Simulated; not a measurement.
# AlGa2: one candidate of a structure search, part 2 of 3

The task: take a trial cell of AlGa2 to zero force and stress.

DFT PBE, scalar-relativistic, plane waves, PAW. Earlier steps stand in the parts before.

## 3. Coarse relaxation

Contents of input.yaml:

```yaml
crystal:
  lattice:
    - [4.34124751, 0.0, 0.0]
    - [-2.17062376, 3.75963063, 0.0]
    - [0.0, 0.0, 3.14127707]
  atoms:
    - { symbol: Al, position: [0.0, 0.0, 0.0] }
    - { symbol: Ga, position: [0.33333333, 0.66666667, 0.5] }
    - { symbol: Ga, position: [0.66666667, 0.33333333, 0.5] }
basis:
  ecutwfc: 420
kpoints:
  mp_grid: { grid: [6, 6, 6] }
hamiltonian:
  xc: pbe
scf:
  occupations: { method: gaussian, width: 0.1 }
  lower_state_search: "off"
output:
  forces: true
  stress: true
  eigenvalues: true
relax:
  adjacent_minimum: "off"
  f_tol: 0.04
  max_steps: 70
  cell: { stress_tol: 0.4 }
```

Started as:

```bash
$ dft run input.yaml --threads 1 --pin off --max-ram 2560MiB --backend cpu --events-out ev --progress --plain --runs-dir out
```

Output:

```text
Warning: RAYON_NUM_THREADS=1 ignored (pool sized by the plan → 1); use --threads N
Engine: dft, x86_64-unknown-linux-gnu
Pseudopotentials: kind: paw
Pseudopotential: Al, paw, valence charge 3, recommended cutoff 420 eV (normal), Al.paw
Pseudopotential: Ga, paw, valence charge 13, recommended cutoff 420 eV (normal), Ga.paw
Functional definition: PBE
  parameter kappa = 0.804
  parameter beta = 0.06672455060314922
  exchange = pbe_x(kappa = kappa, mu = beta*pi^2/3)
  correlation = pbe_c(beta = beta)
Crystal: 3 atoms, lattice volume = 51.270 Å³
Basis set: ecut = 420 eV, 1001 PW (Γ), exchange–correlation on 60×60×48 points (8 copies of the dense FFT grid, shifted against one another)
Bands: 19, of which v1, the nominal top of the filled ones, is band 15 counted from 1 (14 counted from 0)
Symmetry: 24 space group operations
Space group: P6/mmm (ITA 191), of the structure as read, at distance tolerance 3.7e-5 Å
k-points: 28 of 216
Non-local potential: Al, projectors of the file, l = 0: 2, l = 1: 2, l = 2: 1
Non-local potential: Ga, projectors of the file, l = 0: 2, l = 1: 2, l = 2: 3, l = 3: 1
PAW form: soft (Blöchl's): semilocal exchange-correlation on the pseudo side does not see the compensation charge
PAW one-centre angular grid: Al, 110 points (default); XC on 64 Gauss nodes
PAW one-centre angular grid: Ga, 590 points (default); XC on 64 Gauss nodes
Initial density: superposition of atomic densities (neutral atoms: chi_scale 0, normalization atom), corrected by the library's trained network
Initial wavefunctions: pseudopotential atomic-orbital guess
Functional: x = pbe(κ = 0.804, μ = 0.2195149727645171), c = pbe(β = 0.06672455060314922)
SCF iter   1: F=—  HF=-8103.017652 eV  |F-HF|=—  |Δ(HF+E_count)|=         —  Δρ=2.45e-3  dr2=3.38e-3  ethr=1.77e-3  ⟨swp⟩=5.2  Hψ=2453  notcnv=0
preconditioner: auto → none  [insulator: Δε(μ)=0.100 eV  Ē_g=15.405 eV  σ=0.100 eV  W_gap=0.50  n_scr=8 (ndim 8)  ℏωp=27.9 eV  f_vac=0.000  D(μ)=1.67/eV (n_scr^D=8)  ε∞_Penn≈4.3]
SCF iter   2: F=—  HF=-8103.016128 eV  |F-HF|=—  |Δ(HF+E_count)|=   1.52e-3  Δρ=1.03e-3  dr2=4.88e-4  ethr=1.17e-5  ⟨swp⟩=2.0  Hψ=1062  notcnv=0  defer=1
SCF iter   3: F=—  HF=-8103.016020 eV  |F-HF|=—  |Δ(HF+E_count)|=   1.08e-4  Δρ=4.61e-4  dr2=8.88e-5  ethr=1.68e-6  ⟨swp⟩=2.0  Hψ=923  notcnv=0  defer=1
SCF iter   4: F=—  HF=-8103.015994 eV  |F-HF|=—  |Δ(HF+E_count)|=   2.59e-5  Δρ=1.09e-4  dr2=3.96e-6  ethr=3.06e-7  ⟨swp⟩=2.1  Hψ=899  notcnv=0  defer=1
SCF iter   5: F=—  HF=-8103.015996 eV  |F-HF|=—  |Δ(HF+E_count)|=   2.09e-6  Δρ=3.49e-5  dr2=2.81e-7  ethr=1.37e-8  ⟨swp⟩=2.0  Hψ=921  notcnv=0  defer=1
SCF iter   6: F=-8103.015996 eV  HF=-8103.015996 eV  |F-HF|=1.62e-8  |Δ(HF+E_count)|=   1.28e-7  Δρ=7.06e-6  dr2=2.17e-8  ethr=3.45e-10  ⟨swp⟩=5.5  Hψ=2128  notcnv=0
SCF 1 converged in 6 iterations: F = -8103.015996 eV  dr2 = 2.17e-8
relax step   1: F+E_penalty+E_count = -8103.01599561 eV  Δ(F+E_penalty+E_count) = +0.000e0 eV  max|allowed force component| = 3.238e-17 eV/Å  Δτ_max = 0.0000 Å  P = +6.341 GPa  Ω = 51.270 Å³  (6 SCF iters, dr2 threshold 1.00e-7 eV, accepted)
Crystal: 3 atoms, lattice volume = 54.625 Å³
Basis set: ecut = 420 eV, 1073 PW (Γ), exchange–correlation on 60×60×48 points (8 copies of the dense FFT grid, shifted against one another)
Initial density: handed on by an earlier stage of this run
Initial wavefunctions: those handed on with the density
iter 1 solved again at ethr=1.57e-5 eV; its pass at ethr=3.10e-3 eV (dr2=4.54e-3 eV) is discarded
SCF iter   1: F=—  HF=-8103.163151 eV  |F-HF|=—  |Δ(HF+E_count)|=         —  Δρ=3.04e-3  dr2=4.76e-3  ethr=1.57e-5  ⟨swp⟩=1.7  Hψ=3582  notcnv=0
preconditioner: auto → none  [insulator: Δε(μ)=0.111 eV  Ē_g=15.155 eV  σ=0.100 eV  W_gap=0.57  n_scr=8 (ndim 8)  ℏωp=27.1 eV  f_vac=0.000  D(μ)=0.94/eV (n_scr^D=6)  ε∞_Penn≈4.2]
SCF iter   2: F=—  HF=-8103.161860 eV  |F-HF|=—  |Δ(HF+E_count)|=   1.29e-3  Δρ=1.25e-3  dr2=6.46e-4  ethr=1.57e-5  ⟨swp⟩=2.0  Hψ=808  notcnv=0
SCF iter   3: F=—  HF=-8103.161722 eV  |F-HF|=—  |Δ(HF+E_count)|=   1.37e-4  Δρ=4.60e-4  dr2=1.12e-4  ethr=2.23e-6  ⟨swp⟩=2.0  Hψ=926  notcnv=0
SCF iter   4: F=—  HF=-8103.161615 eV  |F-HF|=—  |Δ(HF+E_count)|=   1.07e-4  Δρ=1.17e-4  dr2=2.82e-6  ethr=3.86e-7  ⟨swp⟩=2.0  Hψ=937  notcnv=0
SCF iter   5: F=-8103.161616 eV  HF=-8103.161616 eV  |F-HF|=3.96e-9  |Δ(HF+E_count)|=   9.26e-7  Δρ=3.18e-5  dr2=2.54e-7  ethr=1.03e-9  ⟨swp⟩=6.8  Hψ=2699  notcnv=0
SCF 2 converged in 5 iterations: F = -8103.161616 eV  dr2 = 2.54e-7
relax step   2: F+E_penalty+E_count = -8103.16161552 eV  Δ(F+E_penalty+E_count) = -1.456e-1 eV  max|allowed force component| = 2.544e-17 eV/Å  Δτ_max = 0.0000 Å  P = +1.052 GPa  Ω = 54.625 Å³  energy of the carried Pulay correction = -1.132e-3 eV  (5 SCF iters, dr2 threshold 3.00e-7 eV, accepted)
Crystal: 3 atoms, lattice volume = 56.135 Å³
Basis set: ecut = 420 eV, 1107 PW (Γ), exchange–correlation on 60×60×48 points (8 copies of the dense FFT grid, shifted against one another)
iter 1 solved again at ethr=3.89e-5 eV; its pass at ethr=3.10e-3 eV (dr2=1.13e-2 eV) is discarded
SCF iter   1: F=—  HF=-8103.319220 eV  |F-HF|=—  |Δ(HF+E_count)|=         —  Δρ=4.18e-3  dr2=1.10e-2  ethr=3.89e-5  ⟨swp⟩=1.9  Hψ=4130  notcnv=0
preconditioner: auto → none  [metal: Δε(μ)=0.021 eV  Ē_g=15.028 eV  σ=0.100 eV  W_gap=0.12  n_scr=8 (ndim 8)  ℏωp=26.7 eV  f_vac=0.000  D(μ)=0.92/eV (n_scr^D=6)]
SCF iter   2: F=—  HF=-8103.316923 eV  |F-HF|=—  |Δ(HF+E_count)|=   2.30e-3  Δρ=1.90e-3  dr2=1.94e-3  ethr=3.79e-5  ⟨swp⟩=2.1  Hψ=908  notcnv=0
SCF iter   3: F=—  HF=-8103.316666 eV  |F-HF|=—  |Δ(HF+E_count)|=   2.57e-4  Δρ=5.62e-4  dr2=1.81e-4  ethr=6.70e-6  ⟨swp⟩=2.0  Hψ=901  notcnv=0
SCF iter   4: F=—  HF=-8103.316491 eV  |F-HF|=—  |Δ(HF+E_count)|=   1.75e-4  Δρ=1.07e-4  dr2=2.63e-6  ethr=6.25e-7  ⟨swp⟩=2.4  Hψ=1083  notcnv=0
SCF iter   5: F=—  HF=-8103.316492 eV  |F-HF|=—  |Δ(HF+E_count)|=   1.52e-6  Δρ=3.82e-5  dr2=4.91e-7  ethr=1.03e-9  ⟨swp⟩=7.8  Hψ=3056  notcnv=0
SCF iter   6: F=-8103.316492 eV  HF=-8103.316492 eV  |F-HF|=1.13e-8  |Δ(HF+E_count)|=   4.48e-8  Δρ=8.17e-6  dr2=2.76e-8  ethr=1.03e-9  ⟨swp⟩=4.9  Hψ=1938  notcnv=0
SCF 3 converged in 6 iterations: F = -8103.316492 eV  dr2 = 2.76e-8
relax step   3: F+E_penalty+E_count = -8103.31649204 eV  Δ(F+E_penalty+E_count) = -1.549e-1 eV  max|allowed force component| = 1.156e-17 eV/Å  Δτ_max = 0.0000 Å  P = -1.633 GPa  Ω = 56.135 Å³  energy of the carried Pulay correction = -1.671e-3 eV  (6 SCF iters, dr2 threshold 3.00e-7 eV, accepted)
Crystal: 3 atoms, lattice volume = 55.415 Å³
Basis set: ecut = 420 eV, 1095 PW (Γ), exchange–correlation on 60×60×48 points (8 copies of the dense FFT grid, shifted against one another)
iter 1 solved again at ethr=4.99e-5 eV; its pass at ethr=3.10e-3 eV (dr2=1.45e-2 eV) is discarded
SCF iter   1: F=—  HF=-8103.336328 eV  |F-HF|=—  |Δ(HF+E_count)|=         —  Δρ=4.21e-3  dr2=1.43e-2  ethr=4.99e-5  ⟨swp⟩=1.9  Hψ=4178  notcnv=0
preconditioner: auto → none  [metal: Δε(μ)=0.076 eV  Ē_g=15.041 eV  σ=0.100 eV  W_gap=0.40  n_scr=8 (ndim 8)  ℏωp=26.9 eV  f_vac=0.000  D(μ)=1.20/eV (n_scr^D=6)]
SCF iter   2: F=—  HF=-8103.332651 eV  |F-HF|=—  |Δ(HF+E_count)|=   3.68e-3  Δρ=1.64e-3  dr2=1.97e-3  ethr=4.93e-5  ⟨swp⟩=1.9  Hψ=628  notcnv=0
SCF iter   3: F=—  HF=-8103.332255 eV  |F-HF|=—  |Δ(HF+E_count)|=   3.96e-4  Δρ=5.17e-4  dr2=2.73e-4  ethr=6.78e-6  ⟨swp⟩=2.7  Hψ=852  notcnv=0
SCF iter   4: F=—  HF=-8103.332165 eV  |F-HF|=—  |Δ(HF+E_count)|=   8.94e-5  Δρ=8.55e-5  dr2=2.57e-6  ethr=9.41e-7  ⟨swp⟩=2.0  Hψ=940  notcnv=0
SCF iter   5: F=—  HF=-8103.332165 eV  |F-HF|=—  |Δ(HF+E_count)|=   5.48e-7  Δρ=4.37e-5  dr2=4.12e-7  ethr=1.03e-9  ⟨swp⟩=8.8  Hψ=3197  notcnv=0
SCF iter   6: F=-8103.332165 eV  HF=-8103.332165 eV  |F-HF|=1.81e-9  |Δ(HF+E_count)|=   9.21e-8  Δρ=5.87e-6  dr2=1.55e-8  ethr=1.03e-9  ⟨swp⟩=4.7  Hψ=1954  notcnv=0
SCF 4 converged in 6 iterations: F = -8103.332165 eV  dr2 = 1.55e-8
relax step   4: F+E_penalty+E_count = -8103.33216491 eV  Δ(F+E_penalty+E_count) = -1.567e-2 eV  max|allowed force component| = 1.576e-17 eV/Å  Δτ_max = 0.0000 Å  P = -0.563 GPa  Ω = 55.415 Å³  energy of the carried Pulay correction = -1.496e-3 eV  (6 SCF iters, dr2 threshold 3.00e-7 eV, accepted)
Crystal: 3 atoms, lattice volume = 54.932 Å³
iter 1 solved again at ethr=6.53e-6 eV; its pass at ethr=3.10e-3 eV (dr2=1.89e-3 eV) is discarded
SCF iter   1: F=—  HF=-8103.349899 eV  |F-HF|=—  |Δ(HF+E_count)|=         —  Δρ=1.65e-3  dr2=1.76e-3  ethr=6.53e-6  ⟨swp⟩=3.0  Hψ=4010  notcnv=0
preconditioner: auto → none  [metal: Δε(μ)=0.111 eV  Ē_g=15.086 eV  σ=0.100 eV  W_gap=0.46  n_scr=8 (ndim 8)  ℏωp=27.0 eV  f_vac=0.000  D(μ)=1.09/eV (n_scr^D=6)]
SCF iter   2: F=—  HF=-8103.349454 eV  |F-HF|=—  |Δ(HF+E_count)|=   4.45e-4  Δρ=7.44e-4  dr2=3.04e-4  ethr=6.07e-6  ⟨swp⟩=1.1  Hψ=537  notcnv=0
SCF iter   3: F=—  HF=-8103.349403 eV  |F-HF|=—  |Δ(HF+E_count)|=   5.12e-5  Δρ=1.56e-4  dr2=2.26e-5  ethr=1.05e-6  ⟨swp⟩=2.0  Hψ=939  notcnv=0
SCF iter   4: F=—  HF=-8103.349381 eV  |F-HF|=—  |Δ(HF+E_count)|=   2.16e-5  Δρ=5.21e-5  dr2=7.83e-7  ethr=7.79e-8  ⟨swp⟩=3.0  Hψ=1252  notcnv=0
SCF iter   5: F=—  HF=-8103.349381 eV  |F-HF|=—  |Δ(HF+E_count)|=   1.23e-7  Δρ=1.87e-5  dr2=4.37e-7  ethr=1.03e-9  ⟨swp⟩=7.5  Hψ=2957  notcnv=0
SCF iter   6: F=-8103.349381 eV  HF=-8103.349381 eV  |F-HF|=6.97e-9  |Δ(HF+E_count)|=   1.79e-7  Δρ=5.28e-6  dr2=1.68e-8  ethr=1.03e-9  ⟨swp⟩=5.1  Hψ=2002  notcnv=0
SCF 5 converged in 6 iterations: F = -8103.349381 eV  dr2 = 1.68e-8
relax step   5: F+E_penalty+E_count = -8103.34938113 eV  Δ(F+E_penalty+E_count) = -1.722e-2 eV  max|allowed force component| = 1.850e-17 eV/Å  Δτ_max = 0.0000 Å  P = -0.431 GPa  Ω = 54.932 Å³  energy of the carried Pulay correction = -1.328e-3 eV  (6 SCF iters, dr2 threshold 3.00e-7 eV, accepted)
Crystal: 3 atoms, lattice volume = 53.903 Å³
Basis set: ecut = 420 eV, 1047 PW (Γ), exchange–correlation on 60×60×48 points (8 copies of the dense FFT grid, shifted against one another)
iter 1 solved again at ethr=1.63e-5 eV; its pass at ethr=3.10e-3 eV (dr2=4.73e-3 eV) is discarded
SCF iter   1: F=—  HF=-8103.337802 eV  |F-HF|=—  |Δ(HF+E_count)|=         —  Δρ=2.43e-3  dr2=4.92e-3  ethr=1.63e-5  ⟨swp⟩=2.1  Hψ=4040  notcnv=0
preconditioner: auto → none  [insulator: Δε(μ)=0.132 eV  Ē_g=15.151 eV  σ=0.100 eV  W_gap=0.65  n_scr=8 (ndim 8)  ℏωp=27.2 eV  f_vac=0.000  D(μ)=0.73/eV (n_scr^D=0)  ε∞_Penn≈4.2]
SCF iter   2: F=—  HF=-8103.336466 eV  |F-HF|=—  |Δ(HF+E_count)|=   1.34e-3  Δρ=9.26e-4  dr2=5.33e-4  ethr=1.63e-5  ⟨swp⟩=2.0  Hψ=609  notcnv=0
SCF iter   3: F=—  HF=-8103.336346 eV  |F-HF|=—  |Δ(HF+E_count)|=   1.19e-4  Δρ=3.51e-4  dr2=6.94e-5  ethr=1.84e-6  ⟨swp⟩=2.9  Hψ=939  notcnv=0
SCF iter   4: F=—  HF=-8103.336299 eV  |F-HF|=—  |Δ(HF+E_count)|=   4.69e-5  Δρ=5.77e-5  dr2=1.70e-6  ethr=2.39e-7  ⟨swp⟩=2.0  Hψ=940  notcnv=0
SCF iter   5: F=-8103.336298 eV  HF=-8103.336298 eV  |F-HF|=2.00e-8  |Δ(HF+E_count)|=   1.14e-6  Δρ=2.97e-5  dr2=1.66e-7  ethr=1.03e-9  ⟨swp⟩=7.8  Hψ=3050  notcnv=0
SCF 6 converged in 5 iterations: F = -8103.336298 eV  dr2 = 1.66e-7
relax step   6: F+E_penalty+E_count = -8103.33629827 eV  Δ(F+E_penalty+E_count) = +1.308e-2 eV  max|allowed force component| = 6.168e-18 eV/Å  Δτ_max = 0.0000 Å  P = +0.520 GPa  Ω = 53.903 Å³  energy of the carried Pulay correction = -9.693e-4 eV  (5 SCF iters, dr2 threshold 3.00e-7 eV, rejected (line search))
Crystal: 3 atoms, lattice volume = 54.448 Å³
Basis set: ecut = 420 eV, 1071 PW (Γ), exchange–correlation on 60×60×48 points (8 copies of the dense FFT grid, shifted against one another)
iter 1 solved again at ethr=1.15e-5 eV; its pass at ethr=3.10e-3 eV (dr2=3.35e-3 eV) is discarded
SCF iter   1: F=—  HF=-8103.353808 eV  |F-HF|=—  |Δ(HF+E_count)|=         —  Δρ=1.77e-3  dr2=3.23e-3  ethr=1.15e-5  ⟨swp⟩=2.7  Hψ=3934  notcnv=0
preconditioner: auto → none  [insulator: Δε(μ)=0.132 eV  Ē_g=15.122 eV  σ=0.100 eV  W_gap=0.58  n_scr=8 (ndim 8)  ℏωp=27.1 eV  f_vac=0.000  D(μ)=0.71/eV (n_scr^D=0)  ε∞_Penn≈4.2]
SCF iter   2: F=—  HF=-8103.352940 eV  |F-HF|=—  |Δ(HF+E_count)|=   8.68e-4  Δρ=6.10e-4  dr2=2.85e-4  ethr=1.11e-5  ⟨swp⟩=2.0  Hψ=627  notcnv=0
SCF iter   3: F=—  HF=-8103.352868 eV  |F-HF|=—  |Δ(HF+E_count)|=   7.27e-5  Δρ=2.87e-4  dr2=4.39e-5  ethr=9.84e-7  ⟨swp⟩=2.3  Hψ=759  notcnv=0
SCF iter   4: F=—  HF=-8103.352836 eV  |F-HF|=—  |Δ(HF+E_count)|=   3.20e-5  Δρ=3.30e-5  dr2=5.33e-7  ethr=1.51e-7  ⟨swp⟩=2.1  Hψ=917  notcnv=0
SCF iter   5: F=—  HF=-8103.352846 eV  |F-HF|=—  |Δ(HF+E_count)|=   1.06e-5  Δρ=2.31e-5  dr2=1.07e-7  ethr=1.84e-9  ⟨swp⟩=3.5  Hψ=1276  notcnv=0
SCF iter   6: F=—  HF=-8103.352846 eV  |F-HF|=—  |Δ(HF+E_count)|=   2.39e-8  Δρ=1.62e-6  dr2=1.55e-9  ethr=6.62e-12  ⟨swp⟩=5.1  Hψ=3031  notcnv=0
SCF iter   7: F=-8103.352846 eV  HF=-8103.352846 eV  |F-HF|=5.91e-11  |Δ(HF+E_count)|=  6.84e-10  Δρ=3.78e-7  dr2=6.06e-11  ethr=5.34e-12  ⟨swp⟩=4.9  Hψ=2219  notcnv=0
the search or the solves at the SCF's close seem to have found levels that the self-consistency loop had missed (the run counts 1). By its estimate they hold under 1e-12 electrons; where the run keeps them, the occupations were computed again with them
SCF 7 converged in 7 iterations: F = -8103.352846 eV  dr2 = 6.06e-11
relax step   7: F+E_penalty+E_count = -8103.35284644 eV  Δ(F+E_penalty+E_count) = -3.465e-3 eV  max|allowed force component| = 1.156e-17 eV/Å  Δτ_max = 0.0000 Å  P = +0.055 GPa  Ω = 54.448 Å³  energy of the carried Pulay correction = -1.163e-3 eV  (7 SCF iters, accepted)
Basis set: ecut = 420 eV, 1071 PW (Γ), exchange–correlation on 64×64×40 points (8 copies of the dense FFT grid, shifted against one another)
Initial wavefunctions: pseudopotential atomic-orbital guess (no wavefunctions were taken with the density)
iter 1 solved again at ethr=2.34e-7 eV; its pass at ethr=3.10e-3 eV (dr2=6.78e-5 eV) is discarded
SCF iter   1: F=—  HF=-8103.352038 eV  |F-HF|=—  |Δ(HF+E_count)|=         —  Δρ=1.36e-3  dr2=2.30e-5  ethr=2.34e-7  ⟨swp⟩=2.5  Hψ=3595  notcnv=0
preconditioner: auto → none  [insulator: Δε(μ)=0.109 eV  Ē_g=15.126 eV  σ=0.100 eV  W_gap=0.51  n_scr=8 (ndim 8)  ℏωp=27.1 eV  f_vac=0.000  D(μ)=0.83/eV (n_scr^D=6)  ε∞_Penn≈4.2]
SCF iter   2: F=—  HF=-8103.354409 eV  |F-HF|=—  |Δ(HF+E_count)|=   2.37e-3  Δρ=6.80e-4  dr2=6.03e-6  ethr=7.92e-8  ⟨swp⟩=2.0  Hψ=894  notcnv=0
SCF iter   3: F=—  HF=-8103.355173 eV  |F-HF|=—  |Δ(HF+E_count)|=   7.64e-4  Δρ=6.62e-5  dr2=4.23e-7  ethr=2.08e-8  ⟨swp⟩=2.5  Hψ=912  notcnv=0
SCF iter   4: F=—  HF=-8103.355177 eV  |F-HF|=—  |Δ(HF+E_count)|=   4.27e-6  Δρ=4.90e-6  dr2=1.04e-8  ethr=1.46e-9  ⟨swp⟩=2.0  Hψ=892  notcnv=0
SCF iter   5: F=-8103.355177 eV  HF=-8103.355177 eV  |F-HF|=3.90e-9  |Δ(HF+E_count)|=   2.03e-8  Δρ=2.06e-6  dr2=7.19e-10  ethr=6.62e-12  ⟨swp⟩=4.4  Hψ=1886  notcnv=0
SCF 8 converged in 5 iterations: F = -8103.355177 eV  dr2 = 7.19e-10
relax step   8: F+E_penalty+E_count = -8103.35517747 eV  Δ(F+E_penalty+E_count) = -2.331e-3 eV  max|allowed force component| = 7.517e-18 eV/Å  Δτ_max = 0.0000 Å  P = +0.118 GPa  Ω = 54.448 Å³  stress off target by 3.47e-1 GPa  SCF on the basis re-selected at this cell (its energy is not comparable with the rows above)  (5 SCF iters)
basis re-selected at this cell: Δ(F+E_penalty+E_count) = -2.331e-3 eV, ΔP = +0.063 GPa vs the last step (what re-selecting the basis moved, of the pressure what is left beyond the Pulay correction that the steps carried, after the strain that the cell walked since its last selection, with what the two solves' SCF thresholds leave and, on support functions, any second-order correction that the steps lacked; it is no measure of the basis error at this ecutwfc). The dense FFT grid was sized anew with the basis: this SCF ran on 32×32×20 points, the steps before it on 30×30×24, so part of this shift can come from that change (see relax.cell in the input reference). This SCF's stress stands 3.47e-1 GPa from its target on what of the cell is left free (relax.cell.stress_tol is 4.00e-1 GPa) and its largest allowed force component is 7.52e-18 eV/Å (relax.f_tol is 4.00e-2 eV/Å): within both
SCF converged after 5 iterations
Free energy (F): -8103.355177 eV
Harris-Foulkes:  -8103.355177 eV  (|F-HF|=3.90e-9)
Internal energy: -8103.351021 eV  (E = F + TS)
E sigma→0 (E₀):  -8103.353099 eV
Entropy (-TS):   -0.004157 eV (-1.386 meV/atom)
Fermi energy:    9.242059 eV
--- Per-component energies (eV) ---
  E_band       = -70.379006
  E_kinetic    = 251.099505
  E_local      = -4072.226129  (includes V_loc(G=0)·N_el)
  E_nonlocal   = 855.370613
  E_hartree    = 1928.022385
  E_xc         = -178.189510
  E_vxc        = -144.917745  (∫ρ·V_xc dr)
  E_paw        = -4438.770812  (= ΣΔE_a)
  E_vpaw       = -815.748047  (= ΣTr[D̂ρ^β])
  E_aug_tail   = -0.000248  (compensation charges beyond the density's cutoff)
  E_ewald      = -2448.656826
  E_smearing   = -0.004157  (= −TS)
  E_closure    = -0.000000  (closes the sum)
  Σ components = -8103.355177   (vs F -8103.355177, Δ=0.00e0)
--- Forces (eV/Å), atoms counted from 1 ---
  atom   1  Al     0.00000000    -0.00000000     0.00000000
  atom   2  Ga     0.00000000     0.00000000    -0.00000000
  atom   3  Ga    -0.00000000    -0.00000000     0.00000000
  max |Σ_I F_I| component: 2.31e-18 eV/Å
--- Stress (GPa, compression-positive) ---
        0.347283       0.000000       0.000000
        0.000000       0.347283       0.000000
        0.000000       0.000000      -0.341660
  P = ⅓ Tr σ = 0.1176 GPa (1.176 kbar)
--- Band table (eV; the first three rows and the last of 28) ---
  k-point 0: bands = ["-5.8918", "-5.7233", "-5.7220", "-5.7220", "-5.6335", "-5.6335", "-5.6259", "-5.6259", "-5.5221", "-5.5221", "-1.9498", "6.5265", "7.3050", "7.4130", "7.4130", "7.8804", "7.8804", "15.1965", "17.6298"]
  k-point 1: bands = ["-5.8327", "-5.7197", "-5.7197", "-5.6629", "-5.6629", "-5.6443", "-5.6284", "-5.6284", "-5.5469", "-5.5469", "-1.4407", "6.9882", "7.7664", "7.9245", "7.9245", "8.3624", "8.3624", "10.9277", "18.8490"]
  k-point 2: bands = ["-5.7459", "-5.7459", "-5.7203", "-5.7040", "-5.7040", "-5.6206", "-5.6206", "-5.5936", "-5.5936", "-5.4858", "0.0839", "6.4441", "8.4213", "9.1857", "9.3317", "9.3317", "9.7990", "9.7990", "14.4688"]
  k-point 27: bands = ["-5.8457", "-5.8217", "-5.7152", "-5.7152", "-5.7109", "-5.7109", "-5.5976", "-5.4584", "-5.4584", "-5.4449", "4.7382", "4.7382", "5.5952", "6.4869", "6.4869", "7.0512", "13.4233", "14.5845", "14.5845"]
--- Relaxed structure (7 steps of the walk, 6 accepted, 1 SCFs on fresh bases) ---
  F+E_penalty+E_count = -8103.35517747 eV   max|allowed force component| = 7.517e-18 eV/Å   (the final SCF, on the basis selected at the relaxed cell)
  cell:  # Å, volume = 54.4476 Å³
    - [4.67823574790771, 3.1108345723125852e-9, 7.502024092602668e-34]
    - [-2.3391178766479173, 4.051471001025153, -8.2988724635362e-34]
    - [-3.2570273236523025e-34, -3.7998652109276852e-34, 2.8726581845340546]
  atoms:
    - { symbol: Al, position: [9.960609943970597e-34, -3.4435641110192237e-34, -3.0016556353610153e-34] }
    - { symbol: Ga, position: [0.3333333333333333, 0.6666666666666665, 0.4999999999999999] }
    - { symbol: Ga, position: [0.6666666666666665, 0.33333333333333326, 0.4999999999999999] }
```

Run time: 16 s. Hardware: 1 thread of AMD EPYC 7R43 (Zen 3), shared host; peak memory 0.38 GiB.

Step by step:

```csv
step,energy from step 1 (eV/cell),largest force component (eV/Å),pressure (GPa),volume (Å³)
1,0.0000,0.0000,6.34,51.27
2,-0.1456,0.0000,1.05,54.62
3,-0.3005,0.0000,-1.63,56.14
4,-0.3162,0.0000,-0.56,55.41
5,-0.3334,0.0000,-0.43,54.93
6,-0.3203,0.0000,0.52,53.90
7,-0.3368,0.0000,0.05,54.45
8,-0.3392,0.0000,0.12,54.45
```

Step 1 is the start. Step 8 repeats the geometry before it on a plane-wave basis chosen anew for that cell, so its energy need not be comparable with the rows above. Step 6 was tried and not accepted.

|  | before | after | change |
| --- | --- | --- | --- |
| a (Å) | 4.341 | 4.678 | +7.8 % |
| b (Å) | 4.341 | 4.678 | +7.8 % |
| c (Å) | 3.141 | 2.873 | -8.6 % |
| volume (Å³/atom) | 17.09 | 18.15 | +6.2 % |
| shortest distance (Å) | 2.506 | 2.701 | +7.8 % |
| space group (0.01 Å) | P6/mmm | P6/mmm | same |

The run keeps the 24 symmetry operations of the start, so it could not have lowered the symmetry.

[end of part 2 of 3]
